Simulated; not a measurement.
# Al2FH3OS: a spread of methods and bases, part 2 of 2

Gaussian basis; the settings change from run to run.

### 9 LC-wPBE/def2-TZVPD

Options: multiplicity 3, high accuracy.

Input file in.yaml:

```yaml
crystal:
  periodic: [false, false, false]
  atoms:
    - {symbol: O, position_ang: [-2.091334, -0.910061, -0.081470]}
    - {symbol: Al, position_ang: [-0.710227, 0.050096, 0.122450]}
    - {symbol: S, position_ang: [-0.932894, 2.045876, 1.000931]}
    - {symbol: Al, position_ang: [1.586497, -0.854694, -0.599198]}
    - {symbol: F, position_ang: [2.820804, 0.212885, -0.302949]}
    - {symbol: H, position_ang: [-2.983431, -0.661611, 0.156070]}
    - {symbol: H, position_ang: [0.387043, 2.287789, 0.913623]}
    - {symbol: H, position_ang: [2.015742, -2.227280, -1.265256]}
basis:
  gaussian: {orbitals: def2-TZVPD}
magnetization: {spin_polarized: true, initial_magnetization: 2}
hamiltonian: {xc: {name: LC-wPBE}}
accuracy: high
output: {forces: true}
```

Command:

```sh
$ dft run in.yaml --threads 2 --pin off --events-out ev --progress --plain --max-ram 4352MiB
```

Standard output:

```text
Functional definition: LC-wPBE
  name "LC-wPBE"
  cite "Vydrov & Scuseria, J. Chem. Phys. 125, 234109 (2006) doi:10.1063/1.2409292"
  cite "Heyd & Scuseria, J. Chem. Phys. 120, 7274 (2004) doi:10.1063/1.1668634"
  cite "Ernzerhof & Perdew, J. Chem. Phys. 109, 3313 (1998) doi:10.1063/1.476928"
  cite "Perdew, Burke & Ernzerhof, Phys. Rev. Lett. 77, 3865 (1996) doi:10.1103/PhysRevLett.77.3865"
  parent pbe
  parameter omega = 0.4/bohr
  exchange = pbe_x_sr(omega) + exact_x_lr(omega)
  correlation = pbe_c
3852 factors; integrals over basis functions are off by at most 7.0e-9 eV
1069 factors; integrals over basis functions are off by at most 4.0e-9 eV
mean field evaluation 1: about -28828.2497 eV, gradient 4.8e1 eV
mean field evaluation 2: about -28824.8268 eV, gradient 6.2e1 eV
mean field evaluation 4: about -28836.3108 eV, gradient 1.8e0 eV
mean field evaluation 8: about -28836.3699 eV, gradient 5.3e-1 eV
mean field evaluation 16: about -28836.3780 eV, gradient 2.1e-3 eV
mean field evaluation 32: about -28836.3780 eV, gradient 3.5e-7 eV
mean field -28836.37799978 eV, -1059.7173454930 hartree, gradient 5.0e-8 eV, S^2 2.005028; 0 other end points of the search recorded, 0 dependent functions left out
the calculation of the forces begins
reference -28836.37799978 eV, -1059.7173454930 hartree; 32, 30 occupied and 207, 209 virtual orbitals, 3852 factors
Total energy: -28836.37799978 eV, -1059.7173454930 hartree
Atom 0 at    -2.091334    -0.910061    -0.081470 Å, force     0.366975     0.019134    -0.048665 eV/Å
Atom 1 at    -0.710227     0.050096     0.122450 Å, force    -0.811488     0.115034     0.167488 eV/Å
Atom 2 at    -0.932894     2.045876     1.000931 Å, force     0.523296    -0.356583    -0.223614 eV/Å
Atom 3 at     1.586497    -0.854694    -0.599198 Å, force     0.692886    -0.188804    -0.180206 eV/Å
Atom 4 at     2.820804     0.212885    -0.302949 Å, force    -0.186187     0.219256     0.117712 eV/Å
Atom 5 at    -2.983431    -0.661611     0.156070 Å, force     0.018962    -0.028802    -0.016265 eV/Å
Atom 6 at     0.387043     2.287789     0.913623 Å, force    -0.112841     0.105879     0.060460 eV/Å
Atom 7 at     2.015742    -2.227280    -1.265256 Å, force    -0.491604     0.114887     0.123090 eV/Å
Dipole moment:    -0.323886    -0.029457     0.031453 e Å
```

Run time: 52 s. Hardware: 2 threads of Arm Neoverse V2, shared host; peak memory 1.9 GiB.

Largest force 0.837 eV/Å, dipole 1.57 D, ⟨S²⟩ 2.005.

### 10 wB97M-V/aug-cc-pVDZ

Set apart from the defaults: multiplicity 3, atoms shaken by 0.15 Å.

Input file in.yaml:

```yaml
crystal:
  periodic: [false, false, false]
  atoms:
    - {symbol: O, position_ang: [-1.941279, -0.660368, 0.005108]}
    - {symbol: Al, position_ang: [-1.057361, -0.083575, 0.129084]}
    - {symbol: S, position_ang: [-0.942413, 1.826445, 1.004561]}
    - {symbol: Al, position_ang: [1.619734, -0.765721, -0.510387]}
    - {symbol: F, position_ang: [2.620437, 0.358996, -0.166774]}
    - {symbol: H, position_ang: [-2.863069, -0.508006, 0.008867]}
    - {symbol: H, position_ang: [0.506188, 2.405556, 0.945928]}
    - {symbol: H, position_ang: [2.069086, -2.290407, -1.029824]}
basis:
  gaussian: {orbitals: aug-cc-pVDZ}
magnetization: {spin_polarized: true, initial_magnetization: 2}
hamiltonian: {xc: {name: wB97M-V}}
```

The command is unchanged.

Standard output:

```text
Functional definition: wB97M-V
  name "wB97M-V"
  cite "Mardirossian & Head-Gordon, J. Chem. Phys. 144, 214110 (2016) doi:10.1063/1.4952647"
  cite "Becke, J. Chem. Phys. 107, 8554 (1997) doi:10.1063/1.475007"
  cite "Vydrov & Van Voorhis, J. Chem. Phys. 133, 244103 (2010) doi:10.1063/1.3521275"
  # Of w^i u^j: cxij and so on, Table III.
  parameter omega = 0.3/bohr
  parameter cx = 0.15
  parameter cx01 = 1.007
  parameter cx10 = 0.259
  parameter css00 = 0.443
  parameter css04 = -1.437
  parameter css10 = -4.535
  parameter css20 = -3.390
  parameter css43 = 4.278
  parameter cos00 = 1.000
  parameter cos10 = 1.358
  parameter cos20 = 2.924
  parameter cos21 = -8.812
  parameter cos60 = -1.390
  parameter cos61 = 9.142
  parameter b = 6.0
  parameter c = 0.01
  gx(w, u) = 1 - cx + cx01*u + cx10*w
  gss(w, u) = css00 + css04*u^4 + css10*w + css20*w^2 + css43*w^4*u^3
  gos(w, u) = cos00 + cos10*w + (cos20 + cos21*u)*w^2 + (cos60 + cos61*u)*w^6
  exchange = spin_sum(e_x_unif_sr(omega)*gx(b97_w, b97_u_x)) + cx*exact_x_sr(omega) + exact_x_lr(omega)
  correlation = spin_sum(e_c_pw_mod_same_spin*gss(b97_w, b97_u_same))
      + integral(e_c_pw_mod_opposite_spin*gos(b97_w_opposite, b97_u_opposite)) + vv10(b, c)
1548 factors; their error is unknown
557 factors; integrals over basis functions are off by at most 1.2e-5 eV
mean field evaluation 1: about -28805.5538 eV, gradient 5.9e1 eV
mean field evaluation 2: about -28800.2460 eV, gradient 7.2e1 eV
mean field evaluation 4: about -28817.4901 eV, gradient 2.3e0 eV
mean field evaluation 8: about -28817.4324 eV, gradient 9.6e-1 eV
mean field evaluation 16: about -28818.7267 eV, gradient 4.8e-5 eV
mean field -28818.72670271 eV, -1059.0686722901 hartree, gradient 6.6e-5 eV, S^2 2.002000; 2 other end points of the search recorded, 0 dependent functions left out
reference -28818.72682072 eV, -1059.0686766268 hartree; 32, 30 occupied and 122, 124 virtual orbitals, 1548 factors
Total energy: -28818.72682072 eV, -1059.0686766268 hartree
```

Wall time 38 s (2 threads of Arm Neoverse V2, shared host); peak memory 1 GiB.

⟨S²⟩ 2.002.

### 11 The runs in one table

```
               level  charge  multiplicity  geometry  functions  energy (eV)   time
     wB97X/def2-TZVP       0             1    scaled        191   -28846.653   57 s
wB97M-V/x2c-TZVPPall       0             3   relaxed        230   -28900.432   35 s
      wB97/6-31++G**      -1             2    shaken        125   -28842.857   18 s
    PBE0-DH/def2-SVP       0             1   relaxed         97   -28817.723  2.7 s
  rPW86-PBE/def2-SVP       0             1   relaxed         97   -28867.533    4 s
      r2SCAN/pcseg-2       0             1   relaxed        204   -28845.684   15 s
r2SCAN50/def2-mTZVPP       0             1   relaxed        134   -28842.914    6 s
  LC-wPBE/def2-TZVPD       0             3   relaxed        239   -28836.378   52 s
 wB97M-V/aug-cc-pVDZ       0             3    shaken        154   -28818.727   38 s
```

### 12 Summary of results

This closing draws on all 2 parts.

| quantity | value |
| --- | --- |
| runs | 9 |
| quickest | PBE0-DH/def2-SVP, 2.7 s |
| slowest | wB97X/def2-TZVP, 57 s |
| spread of total energies, same state and geometry | 49.8 eV |
| dipole, same state and geometry | 1.24 to 1.44 D |

Run time spans a factor of 21, from PBE0-DH/def2-SVP to wB97X/def2-TZVP. The jobs differ in tasks and options as well as level. The totals spread over 50 eV; they can't be compared across methods or bases. At the PBE0-D4/def2-TZVP geometry and in the same state, runs without warnings or point charges leave forces up to 0.99 eV/Å (rPW86-PBE/def2-SVP), against 5.7 eV/Å where the atoms were moved. At that geometry and state the dipole changes by 16 % between the lowest and highest value.
